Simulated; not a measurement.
# GeNH₄ (quartet): correlated methods under varied settings at distance Ge1–H5 along a hydrogen transfer = 1.928 Å

What do other methods and options give for GeNH₄ (quartet) at this geometry, and how long do they take?

The runs use an electronic-structure code, Gaussian basis; the settings change from run to run.

10 further runs of the same task are left out: 1 for a mislabelled method, 7 that didn't finish, 2 set aside as unsound or not needed.

## Step 1: The system

The geometry derives from fragments relaxed apart (PBE0/def2-TZVP) and kept rigid, so it is no stationary point. A hydrogen atom is moved between rigid fragments. No spin-orbit coupling is included. The filled d shell of Ge may be among the frozen orbitals whatever the setting's name suggests; the logs give the count.

6 atoms, charge 0, spin multiplicity 4.

Atoms are counted from 1 here; the program's logs count them from 0.

Bond lengths: Ge1–H2 1.534 Å, Ge1–H3 1.534 Å, Ge1–H4 1.534 Å, Ge1–H5 1.928 Å. Angles: H2–Ge1–H3 109.5°, H2–Ge1–H4 109.5°, H2–Ge1–H5 109.5°, H3–Ge1–H4 109.5°, H3–Ge1–H5 109.5°, H4–Ge1–H5 109.5°.

As a file:

```xyz
6
charge 0, multiplicity 4
Ge   -0.5084    0.0000    0.0000
H    -1.0198    1.4466    0.0000
H    -1.0198   -0.7233    1.2528
H    -1.0198   -0.7233   -1.2528
H     1.4196    0.0000    0.0000
N     2.7546    0.0000    0.0000
```

## Step 2: BCCD/cc-pVDZ

in.yaml reads:

```yaml
crystal:
  periodic: [false, false, false]
  atoms:
    - {symbol: Ge, position_ang: [-0.508397, 0.000000, 0.000000]}
    - {symbol: H, position_ang: [-1.019847, 1.446599, 0.000000]}
    - {symbol: H, position_ang: [-1.019847, -0.723300, 1.252792]}
    - {symbol: H, position_ang: [-1.019847, -0.723299, -1.252792]}
    - {symbol: H, position_ang: [1.419603, 0.000000, 0.000000]}
    - {symbol: N, position_ang: [2.754603, 0.000000, 0.000000]}
basis:
  gaussian: {orbitals: cc-pVDZ}
magnetization: {spin_polarized: false, initial_magnetization: 3}
hamiltonian: {xc: {name: PBE}}
correlation: {method: bccd, electrons: outside_noble_gas}
scf: {omitted_lower_state_checks: [cluster_reference]}
```

On the command line:

```bash
$ dft run in.yaml --threads 1 --pin off --events-out ev --progress --plain --max-ram 2393MiB
```

The log of the run, shortened:

```text
Functional definition: PBE
  name "PBE"
  cite "Perdew, Burke & Ernzerhof, Phys. Rev. Lett. 77, 3865 (1996) doi:10.1103/PhysRevLett.77.3865"
  parent pbe
[...]
635 factors; integrals over basis functions are off by at most 1.5e-3 eV
[...]
mean field -58056.34578876 eV, -2133.5313557323 hartree, gradient 1.0e-5 eV, S^2 3.750000; 0 other end points of the search recorded, 0 dependent functions left out
15 core orbitals not correlated: weight in the atoms' cores, before any rotation towards them, 0.999 or more for the frozen orbitals, at most 0.000 for the correlated occupied ones
reference -58012.79092038 eV, -2131.9307438421 hartree; 8, 5 occupied and 38, 41 virtual orbitals, 635 factors
second order -6.05283348 eV of doubles, -0.56293962 eV of singles
cycle   1  -7.41868338 eV  change   -8.0e-1 eV  update   6.5e-2
[...]
cycle  11  -7.69389135 eV  change   -2.9e-6 eV  update   8.3e-6
Total energy: -58020.48481173 eV, -2132.2134891339 hartree
Checks for a lower state left out: cluster_reference
```

Run time: 2 s. Hardware: 1 thread of Intel Xeon 6975P-C, shared host.

From the report: correlation -7.6939 eV; largest double amplitude 0.06.

## Step 3: MRCISD+Q(relaxed)(9,6)/STO-3G

Edit in.yaml of step 2 so:

```diff
@@ -10,6 +10,4 @@
 basis:
-  gaussian: {orbitals: cc-pVDZ}
+  gaussian: {orbitals: STO-3G}
 magnetization: {spin_polarized: false, initial_magnetization: 3}
-hamiltonian: {xc: {name: PBE}}
-correlation: {method: bccd, electrons: outside_noble_gas}
-scf: {omitted_lower_state_checks: [cluster_reference]}
+correlation: {method: fic_mrcisd_q_relaxed, electrons: outside_noble_gas, active_space: {window: {electrons: 9, orbitals: 6}}}
```

The command is unchanged.

The log of the run, shortened:

```text
Functional definition: HF
  name "HF"
  cite "Fock, Z. Phys. 61, 126 (1930) doi:10.1007/BF01340294"
  parent pbe
[...]
292 factors; integrals over basis functions are off by at most 3.7e-5 eV
[...]
mean field -57353.35702490 eV, -2107.6969951635 hartree, gradient 6.8e-7 eV, S^2 3.750000; 0 other end points of the search recorded, 0 dependent functions left out
reference -57353.35702490 eV, -2107.6969951635 hartree; 23, 20 occupied and 4, 7 virtual orbitals, 292 factors
state -57353.35709568 eV, -2107.6969977646 hartree
contracted CI cycle   1: correlation 0.00000000 eV, 0.0000000000 hartree, residual 8.80e0 eV
contracted CI cycle   2: correlation -2.24675948 eV, -0.0825668881 hartree, residual 2.22e0 eV
contracted CI cycle   3: correlation -2.38719307 eV, -0.0877277272 hartree, residual 6.42e-1 eV
contracted CI cycle   4: correlation -2.40161177 eV, -0.0882576048 hartree, residual 2.36e-1 eV
contracted CI cycle   5: correlation -2.40399209 eV, -0.0883450799 hartree, residual 1.22e-1 eV
contracted CI cycle   6: correlation -2.40439863 eV, -0.0883600200 hartree, residual 5.96e-2 eV
contracted CI cycle   7: correlation -2.40447717 eV, -0.0883629062 hartree, residual 2.43e-2 eV
contracted CI cycle   8: correlation -2.40449203 eV, -0.0883634522 hartree, residual 7.07e-3 eV
contracted CI cycle   9: correlation -2.40449331 eV, -0.0883634994 hartree, residual 2.18e-3 eV
contracted CI cycle  10: correlation -2.40449344 eV, -0.0883635040 hartree, residual 7.13e-4 eV
state -57353.35709568 eV, -2107.6969977646 hartree; corrected -57355.96952359 eV, -2107.7930027193 hartree
WARN: 3 active orbitals are nearly empty or full. The corrections depend on them more than the energy does, and are more stable in an active space without them
Total energy: -57355.96952359 eV, -2107.7930027193 hartree
```

Wall time 0.72 s (1 thread of Intel Xeon 6975P-C, shared host).

From the report: 12 determinants; active occupations 2.00, 2.00, 2.00, 1.00, 1.00, 1.00. The report marks this result as in doubt.

## Step 4: MP2 on UHF/cc-pVDZ

Edit in.yaml of step 3 so:

```diff
@@ -10,4 +10,5 @@
 basis:
-  gaussian: {orbitals: STO-3G}
-magnetization: {spin_polarized: false, initial_magnetization: 3}
-correlation: {method: fic_mrcisd_q_relaxed, electrons: outside_noble_gas, active_space: {window: {electrons: 9, orbitals: 6}}}
+  gaussian: {orbitals: cc-pVDZ}
+magnetization: {spin_polarized: true, initial_magnetization: 3}
+correlation: {method: mp2, electrons: valence}
+output: {forces: true}
```

Launched as before.

The log of the run, shortened:

```text
Functional definition: HF
  name "HF"
  cite "Fock, Z. Phys. 61, 126 (1930) doi:10.1007/BF01340294"
  parent pbe
[...]
635 factors; integrals over basis functions are off by at most 1.5e-3 eV
[...]
mean field -58014.06884012 eV, -2131.9777065263 hartree, gradient 5.0e-6 eV, S^2 3.828407; 0 other end points of the search recorded, 0 dependent functions left out
10 core orbitals not correlated: weight in the atoms' cores, before any rotation towards them, 1.000 or more for the frozen orbitals, at most 0.000 for the correlated occupied ones
reference -58014.06884012 eV, -2131.9777065263 hartree; 13, 10 occupied and 38, 41 virtual orbitals, 635 factors
second order -5.94763440 eV of doubles, -0.00000000 eV of singles
[...]
Total energy: -58020.01647452 eV, -2132.1962780591 hartree
Atom 0 at    -0.508397     0.000000     0.000000 Å, force     0.678072    -0.000006    -0.000000 eV/Å
Atom 1 at    -1.019847     1.446599     0.000000 Å, force     0.086269     0.007240     0.000000 eV/Å
Atom 2 at    -1.019847    -0.723300     1.252792 Å, force     0.086271    -0.003617     0.006263 eV/Å
Atom 3 at    -1.019847    -0.723299    -1.252792 Å, force     0.086271    -0.003617    -0.006263 eV/Å
Atom 4 at     1.419603     0.000000     0.000000 Å, force     0.018968    -0.000000    -0.000000 eV/Å
Atom 5 at     2.754603     0.000000     0.000000 Å, force    -0.955852     0.000000    -0.000000 eV/Å
Dipole moment:    -0.155544     0.000000    -0.000000 e Å
```

Run time: 1.4 s. Hardware: 1 thread of Intel Xeon 6975P-C, shared host.

From the report: ⟨S²⟩ of the determinant 3.828 (pure quartet: 3.75).

## Step 5: BCCD on UHF/cc-pVDZ

Edit in.yaml of step 4 so:

```diff
@@ -10,5 +10,6 @@
 basis:
-  gaussian: {orbitals: cc-pVDZ}
+  gaussian: {orbitals: cc-pVDZ, fitting: {mean_field: def2-universal-jkfit}}
 magnetization: {spin_polarized: true, initial_magnetization: 3}
-correlation: {method: mp2, electrons: valence}
+correlation: {method: bccd, electrons: outside_noble_gas}
+accuracy: high
 output: {forces: true}
```

Launched as before.

The log of the run, shortened:

```text
Functional definition: HF
  name "HF"
  cite "Fock, Z. Phys. 61, 126 (1930) doi:10.1007/BF01340294"
  parent pbe
[...]
415 factors; integrals over basis functions are off by at most 3.7e-1 eV
[...]
mean field -58014.06765711 eV, -2131.9776630515 hartree, gradient 1.8e-8 eV, S^2 3.828413; 0 other end points of the search recorded, 0 dependent functions left out
15 core orbitals not correlated: weight in the atoms' cores, before any rotation towards them, 0.999 or more for the frozen orbitals, at most 0.000 for the correlated occupied ones
reference -58014.06765711 eV, -2131.9776630515 hartree; 8, 5 occupied and 38, 41 virtual orbitals, 415 factors
second order -5.38644990 eV of doubles, -0.00000000 eV of singles
cycle   1  -6.33740976 eV  change   -9.5e-1 eV  update   7.2e-2
[...]
cycle  24  -6.71556260 eV  change  -2.7e-10 eV  update   1.0e-9
[...]
Total energy: -58020.78321971 eV, -2132.2244554250 hartree
Atom 0 at    -0.508397     0.000000     0.000000 Å, force     0.662930    -0.000006     0.000000 eV/Å
Atom 1 at    -1.019847     1.446599     0.000000 Å, force     0.007307     0.195882    -0.000000 eV/Å
Atom 2 at    -1.019847    -0.723300     1.252792 Å, force     0.007309    -0.097938     0.169632 eV/Å
Atom 3 at    -1.019847    -0.723299    -1.252792 Å, force     0.007309    -0.097938    -0.169632 eV/Å
Atom 4 at     1.419603     0.000000     0.000000 Å, force     0.012845    -0.000000    -0.000000 eV/Å
Atom 5 at     2.754603     0.000000     0.000000 Å, force    -0.697700     0.000000     0.000000 eV/Å
Dipole moment:    -0.140597     0.000000     0.000000 e Å
```

It took 6 s on 1 thread of Intel Xeon 6975P-C, shared host; peak memory 0.27 GiB.

From the report: ⟨S²⟩ of the determinant 3.828 (pure quartet: 3.75); correlation -6.7156 eV; largest double amplitude 0.06.

## Step 6: All runs side by side

Where basis and cores are those of an earlier UCCSDT(Q)/cc-pVDZ run (-58020.9677 eV), and the state is the same kind, the miss against it is given. † marks a result that the program doubts.

| level | correlated | functions | energy (eV) | from UCCSDT(Q) (meV) | time |
| --- | --- | --- | --- | --- | --- |
| BCCD/cc-pVDZ (on PBE orbitals) | outside noble gas | 61 | -58020.4848 | 482.9 | 2 s |
| MRCISD+Q(relaxed)(9,6)/STO-3G † | outside noble gas | 27 | -57355.9695 |  | 0.72 s |
| MP2 on UHF/cc-pVDZ | valence | 61 | -58020.0165 |  | 1.4 s |
| BCCD on UHF/cc-pVDZ | outside noble gas | 61 | -58020.7832 | 184.5 | 6 s |

## Step 7: What came out

| quantity | value |
| --- | --- |
| runs | 4 |
| quickest | MRCISD+Q(relaxed)(9,6)/STO-3G †, 0.72 s |
| slowest | BCCD on UHF/cc-pVDZ, 6 s |

**Reading.** Total energies in different bases, with other cores or another treatment of relativity can't be set against each other. BCCD on UHF/cc-pVDZ took 8 times as long as MRCISD+Q(relaxed)(9,6)/STO-3G †; the jobs differ in more than the method. Among the correlated runs with a miss given, it spans +185 to +483 meV. Cores frozen from Kohn-Sham orbitals shift the total energy.
